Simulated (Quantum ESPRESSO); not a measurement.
# HfTeS (P3m1) in Quantum ESPRESSO: reference runs

How does HfTeS come out in PBEsol? The cell is run as given and disturbed.

Program: Quantum ESPRESSO 7.5. These are calculated values, not measurements. Logs are shortened: lines on timing, memory, paths and dates and some standing lists are left out, and cuts for length are marked.

## Step 1: The structure

It takes space group P3m1 (No. 156, trigonal). The conventional cell has a = 3.815 Å, b = 3.815 Å, c = 6.606 Å, α = 90.00°, β = 90.00°, γ = 120.00°. Around Hf (site symmetry 3m) lie 3 S at 2.54 Å and 3 Te at 2.89 Å. Te (site symmetry 3m) has 3 Hf at 2.89 Å as nearest neighbours. S (site symmetry 3m) has 3 Hf at 2.54 Å as nearest neighbours.

The cell comes from a database or a generator and needn't be the stable form of this composition.

## Step 2: Single point, PBEsol

Input file pw.in:

```
&CONTROL
  calculation = 'scf'
  prefix = 'pwscf'
  outdir = './tmp'
  pseudo_dir = './pseudo'
  tprnfor = .true.
  tstress = .true.
  disk_io = 'low'
/
&SYSTEM
  ibrav = 0
  celldm(1) = 8
  nat = 3
  ntyp = 3
  ecutwfc = 45
  ecutrho = 360
  nbnd = 19
  occupations = 'smearing'
  smearing = 'fd'
  degauss = 0.00367493
/
&ELECTRONS
  conv_thr = 6d-10
  electron_maxstep = 120
  mixing_beta = 0.5
/
ATOMIC_SPECIES
Hf   178.4900 hf_pbesol_v1.uspp.F.UPF
Te   127.6000 te_pbesol_v1.uspp.F.UPF
S     32.0600 s_pbesol_v1.4.uspp.F.UPF
CELL_PARAMETERS alat
  0.9012534633694   0.0000000000000   0.0000000000000
 -0.4506267316729   0.7805083945229   0.0000000000000
  0.0000000000000   0.0000000000000   1.5604687924219
ATOMIC_POSITIONS crystal
Hf     0.3333333333    0.6666666667    0.0298615300
Te     0.0000000000    0.0000000000    0.7474252100
S      0.6666666667    0.3333333333    0.2227142600
K_POINTS automatic
8 8 4 0 0 0
```

Input file pp_density.in:

```
&INPUTPP
  prefix = 'pwscf'
  outdir = './tmp'
  filplot = 'density.dat'
  plot_num = 0
/
&PLOT
  nfile = 1
  filepp(1) = 'density.dat'
  iflag = 3
  output_format = 6
  fileout = 'density.cube'
/
```

Input file pp_potential.in:

```
&INPUTPP
  prefix = 'pwscf'
  outdir = './tmp'
  filplot = 'potential.dat'
  plot_num = 11
/
&PLOT
  nfile = 1
  filepp(1) = 'potential.dat'
  iflag = 3
  output_format = 6
  fileout = 'potential.cube'
/
```

Potentials or basis: GBRV 1.5 PBEsol.

Run with:

```sh
OMP_NUM_THREADS=1 mpirun -n 2 pw.x -nk 2 -in pw.in > pw.out
OMP_NUM_THREADS=1 mpirun -n 1 pp.x -in pp_density.in > pp_density.out
OMP_NUM_THREADS=1 mpirun -n 1 pp.x -in pp_potential.in > pp_potential.out
```

pw.out:

```text
This program is part of the open-source Quantum ESPRESSO suite
     for quantum simulation of materials; please cite
         "P. Giannozzi et al., J. Phys.:Condens. Matter 21 395502 (2009);
         "P. Giannozzi et al., J. Phys.:Condens. Matter 29 465901 (2017);
         "P. Giannozzi et al., J. Chem. Phys. 152 154105 (2020);
     in publications or presentations arising from this work. More details at

     Message from routine setup:
     using ibrav=0 with symmetry is DISCOURAGED, use correct ibrav instead

     K-points division:     npool     =       2
     Subspace diagonalization in iterative solution of the eigenvalue problem:
     a serial algorithm will be used

     G-vector sticks info
     --------------------
     sticks:   dense  smooth     PW     G-vecs:    dense   smooth      PW
     Sum        1285     649    199                64971    22985    3719

     Using Slab Decomposition

     bravais-lattice index     =            0
     lattice parameter (alat)  =       8.0000  a.u.
     unit-cell volume          =     562.0172 (a.u.)^3
     number of atoms/cell      =            3
     number of atomic types    =            3
     number of electrons       =        24.00
     number of Kohn-Sham states=           19
     kinetic-energy cutoff     =      45.0000  Ry
     charge density cutoff     =     360.0000  Ry
     scf convergence threshold =      6.0E-10
     mixing beta               =       0.5000
     number of iterations used =            8  plain     mixing
     Exchange-correlation= SLA  PW   PSX  PSC
                           (   1   4  10   8   0   0   0)

     celldm(1)=   8.000000  celldm(2)=   0.000000  celldm(3)=   0.000000
     celldm(4)=   0.000000  celldm(5)=   0.000000  celldm(6)=   0.000000

     crystal axes: (cart. coord. in units of alat)
               a(1) = (   0.901253   0.000000   0.000000 )
               a(2) = (  -0.450627   0.780508   0.000000 )
               a(3) = (   0.000000   0.000000   1.560469 )

     reciprocal axes: (cart. coord. in units 2 pi/alat)
               b(1) = (  1.109566  0.640608 -0.000000 )
               b(2) = (  0.000000  1.281216  0.000000 )
               b(3) = (  0.000000 -0.000000  0.640833 )

     PseudoPot. # 1 for Hf read from file:
     hf_pbesol_v1.uspp.F.UPF
     Pseudo is Ultrasoft + core correction, Zval = 12.0
     Generated by new atomic code, or converted to UPF format
     Using radial grid of  921 points,  8 beta functions with:
                l(1) =   0
                l(2) =   0
                l(3) =   0
                l(4) =   1
                l(5) =   1
                l(6) =   2
                l(7) =   2
                l(8) =   3
     Q(r) pseudized with  6 coefficients,  rinner =    1.200   1.200   1.200
                                                       1.200   1.200   1.200
                                                       1.200

     PseudoPot. # 2 for Te read from file:
     te_pbesol_v1.uspp.F.UPF
     Pseudo is Ultrasoft + core correction, Zval =  6.0
[... 23 lines left out ...]

     atomic species   valence    mass     pseudopotential
     Hf               12.00   178.49000     Hf( 1.00)
     Te                6.00   127.60000     Te( 1.00)
     S                 6.00    32.06000     S ( 1.00)

      6 Sym. Ops. (no inversion) found

   Cartesian axes

     site n.     atom                  positions (alat units)
         1        Hf     tau(   1) = (  -0.0000000   0.5203389   0.0465980  )
         2        Te     tau(   2) = (   0.0000000   0.0000000   1.1663337  )
         3        S      tau(   3) = (   0.4506267   0.2601695   0.3475387  )

     number of k points=    35  Fermi-Dirac smearing, width (Ry)=  0.0037
                       cart. coord. in units 2pi/alat
        k(    1) = (   0.0000000   0.0000000   0.0000000), wk =   0.0078125
        k(    2) = (   0.0000000   0.0000000   0.1602083), wk =   0.0156250
        k(    3) = (   0.0000000   0.0000000  -0.3204165), wk =   0.0078125
        k(    4) = (   0.0000000   0.1601520   0.0000000), wk =   0.0468750
        k(    5) = (   0.0000000   0.1601520   0.1602083), wk =   0.0468750
        k(    6) = (   0.0000000   0.1601520  -0.3204165), wk =   0.0468750
[... 27 lines left out ...]
        k(   34) = (  -0.1386957  -0.4003801   0.1602083), wk =   0.0937500
        k(   35) = (  -0.1386957  -0.5605321   0.1602083), wk =   0.0937500

     Dense  grid:    64971 G-vectors     FFT dimensions: (  45,  45,  75)

     Smooth grid:    22985 G-vectors     FFT dimensions: (  32,  32,  54)

     Check: negative core charge=   -0.000003

     Initial potential from superposition of free atoms

     starting charge      21.9998, renormalised to      24.0000

     negative rho (up, down):  1.160E-01 0.000E+00
     Starting wfcs are   21 randomized atomic wfcs

     Self-consistent Calculation

     iteration #  1     ecut=    45.00 Ry     beta= 0.50
     Davidson diagonalization with overlap
     ethr =  1.00E-02,  avg # of iterations =  3.7

     negative rho (up, down):  1.109E-01 0.000E+00
[... 94 lines left out ...]
     iteration # 12     ecut=    45.00 Ry     beta= 0.50
     Davidson diagonalization with overlap
     ethr =  7.31E-12,  avg # of iterations =  2.2

     negative rho (up, down):  1.129E-01 0.000E+00

     End of self-consistent calculation

          k = 0.0000 0.0000 0.0000 (  2901 PWs)   bands (ev):

   -55.5772 -24.2076 -24.1716 -24.1716  -6.2510  -3.9920   2.0247   3.6963
     3.6963   6.3138   7.6064   7.6064   8.2410   8.2410   8.8694  10.5899
    11.7179  11.7179  12.6553
[... 75 lines left out ...]
   -55.5741 -24.2868 -24.1979 -24.1851  -5.5082  -3.1461   1.7336   3.2530
     3.8691   4.1753   5.2987   6.1649   7.5919   9.8417   9.9459  11.0160
    11.9391  12.3616  12.7400

          k = 0.0000-0.6406-0.3204 (  2892 PWs)   bands (ev):

   -55.5741 -24.2869 -24.1980 -24.1852  -5.5096  -3.1355   1.6937   3.0882
     3.8509   4.2870   5.5935   6.2144   7.5169   9.8280   9.9489  11.0308
    11.7697  11.8949  12.5945

          k = 0.1387 0.2402 0.0000 (  2859 PWs)   bands (ev):
[... 103 lines left out ...]
   -55.5745 -24.2702 -24.1941 -24.1884  -5.5956  -3.3769   2.2008   3.2632
     3.8858   4.1915   5.2277   6.1815   7.6757   9.7421   9.8120  11.4301
    11.9690  12.5958  13.3631

          k =-0.1387-0.4004 0.1602 (  2856 PWs)   bands (ev):

   -55.5748 -24.2524 -24.1978 -24.1903  -5.6642  -3.5043   2.5714   3.2225
     3.7200   4.2984   5.5079   5.7610   8.2561   9.1703   9.9749  11.1925
    11.8603  13.2715  13.7980

          k =-0.1387-0.5605 0.1602 (  2860 PWs)   bands (ev):

   -55.5741 -24.2777 -24.2072 -24.1851  -5.5040  -3.1693   2.0256   3.2090
     3.7286   4.3152   5.1158   5.5012   8.1807   9.5756   9.9030  11.2283
    11.6223  13.1380  13.5550

     the Fermi energy is     7.5175 ev

!    total energy              =    -209.24259102 Ry
     estimated scf accuracy    <          7.3E-11 Ry
     smearing contrib. (-TS)   =      -0.00051520 Ry
     internal energy E=F+TS    =    -209.24207582 Ry

     The total energy is F=E-TS. E is the sum of the following terms:
     one-electron contribution =     -63.62438879 Ry
     hartree contribution      =      38.79744019 Ry
     xc contribution           =     -97.98127313 Ry
     ewald contribution        =     -86.43385409 Ry

     convergence has been achieved in  12 iterations

     negative rho (up, down):  1.129E-01 0.000E+00

     Forces acting on atoms (cartesian axes, Ry/au):

     atom    1 type  1   force =     0.00000000    0.00000000    0.00441033
     atom    2 type  2   force =     0.00000000    0.00000000   -0.00167179
     atom    3 type  3   force =     0.00000000    0.00000000   -0.00273854

     Total force =     0.005454     Total SCF correction =     0.000026

     Computing stress (Cartesian axis) and pressure

     negative rho (up, down):  1.129E-01 0.000E+00
          total   stress  (Ry/bohr**3)                   (kbar)     P=      -19.74
  -0.00018198   0.00000000   0.00000000          -26.77        0.00        0.00
   0.00000000  -0.00018198   0.00000000            0.00      -26.77        0.00
   0.00000000   0.00000000  -0.00003870            0.00        0.00       -5.69

=------------------------------------------------------------------------------=
   JOB DONE.
=------------------------------------------------------------------------------=
```

It took 40 s on 2 MPI ranks of Arm Neoverse V1, shared host; peak memory 0.6 GiB.

Results:

```
Free energy            : -2846.8905 eV
Pressure               : -2.0 GPa
Largest force          : 0.113 eV/Å
Band gap on the k mesh : none (metal or under the smearing width)
```

Forces in eV/Å, atoms in the order of the input:
```
Hf   0.000  0.000  0.113
Te   0.000  0.000 -0.043
S    0.000  0.000 -0.070
```

Stress tensor (GPa, compression positive):
```
-2.68  0.00  0.00
 0.00 -2.68  0.00
 0.00  0.00 -0.57
```

Caveat: this functional lacks dispersion, which binds the layers, so the pressure and a relaxed spacing across them are unreliable. The run has no spin-orbit coupling, so splittings on Hf, Te are missing.

## Step 3: Single point, PBEsol (atoms moved at random, drawn with an rms of 0.05 Å)

Input file pw.in:

```
&CONTROL
  calculation = 'scf'
  prefix = 'pwscf'
  outdir = './tmp'
  pseudo_dir = './pseudo'
  tprnfor = .true.
  tstress = .true.
  disk_io = 'nowf'
/
&SYSTEM
  ibrav = 0
  nat = 3
  ntyp = 3
  ecutwfc = 45
  ecutrho = 360
  nbnd = 19
  occupations = 'smearing'
  smearing = 'fd'
  degauss = 0.00367493
/
&ELECTRONS
  conv_thr = 6d-10
  electron_maxstep = 120
  mixing_beta = 0.5
/
ATOMIC_SPECIES
Hf   178.4900 hf_pbesol_v1.uspp.F.UPF
Te   127.6000 te_pbesol_v1.uspp.F.UPF
S     32.0600 s_pbesol_v1.4.uspp.F.UPF
CELL_PARAMETERS angstrom
   3.8153823525    0.0000000000    0.0000000000
  -1.9076911762    3.3042180424    0.0000000000
   0.0000000000    0.0000000000    6.6061161862
ATOMIC_POSITIONS crystal
Hf     0.3312610000    0.6637360000    0.0274640000
Te     0.0108750000    0.0228260000    0.7513130000
S      0.6748220000    0.3245640000    0.2242250000
K_POINTS automatic
8 8 4 0 0 0
```

Potentials or basis: GBRV 1.5 PBEsol.

Run with:

```sh
OMP_NUM_THREADS=1 mpirun -n 2 pw.x -nk 2 -in pw.in > pw.out
```

Run time: 86 s. Hardware: 2 MPI ranks of Arm Neoverse V1, shared host; peak memory 0.66 GiB.

The run converged. Its results:

* Free energy: -2846.8559 eV
* Pressure: -1.3 GPa
* Largest force: 0.639 eV/Å
* Band gap on the k mesh: none (metal or under the smearing width)

Forces in eV/Å, atoms in the order of the input:
```
Hf   0.126  0.097  0.619
Te   0.092 -0.342 -0.432
S   -0.218  0.245 -0.186
```

Stress tensor (GPa, compression positive):
```
-2.87  0.34 -0.85
 0.34 -1.52  1.78
-0.85  1.78  0.47
```

Levels at points of the mesh, in eV from the Fermi level:
| k point | band 9 | band 10 | band 11 | band 12 | band 13 | band 14 | band 15 | band 16 |
| --- | --- | --- | --- | --- | --- | --- | --- | --- |
| (0.00, 0.00, 0.00) | -3.64 | -1.09 | -0.02 | 0.08 | 0.75 | 0.85 | 1.34 | 3.19 |
| (0.00, 0.00, -0.50) | -3.63 | -2.62 | -0.08 | -0.01 | 0.73 | 0.83 | 1.64 | 4.09 |
| (0.00, -0.50, 0.00) | -3.48 | -3.37 | -2.50 | -1.40 | 0.14 | 2.36 | 2.48 | 3.88 |
| (0.00, -0.50, -0.50) | -3.50 | -3.18 | -1.94 | -1.31 | 0.00 | 2.37 | 2.49 | 3.74 |
| (0.50, -0.50, 0.00) | -3.57 | -3.46 | -2.40 | -1.43 | 0.20 | 2.48 | 2.51 | 3.81 |
| (-0.50, 0.00, 0.00) | -3.48 | -3.36 | -2.47 | -1.45 | 0.13 | 2.38 | 2.49 | 3.78 |
| (0.50, -0.50, -0.50) | -3.61 | -3.17 | -1.76 | -1.32 | 0.10 | 2.45 | 2.51 | 3.53 |
| (-0.50, 0.00, -0.50) | -3.51 | -3.14 | -1.83 | -1.34 | -0.01 | 2.36 | 2.49 | 3.60 |

Spin-orbit coupling is left out, which matters for the levels of Hf, Te.
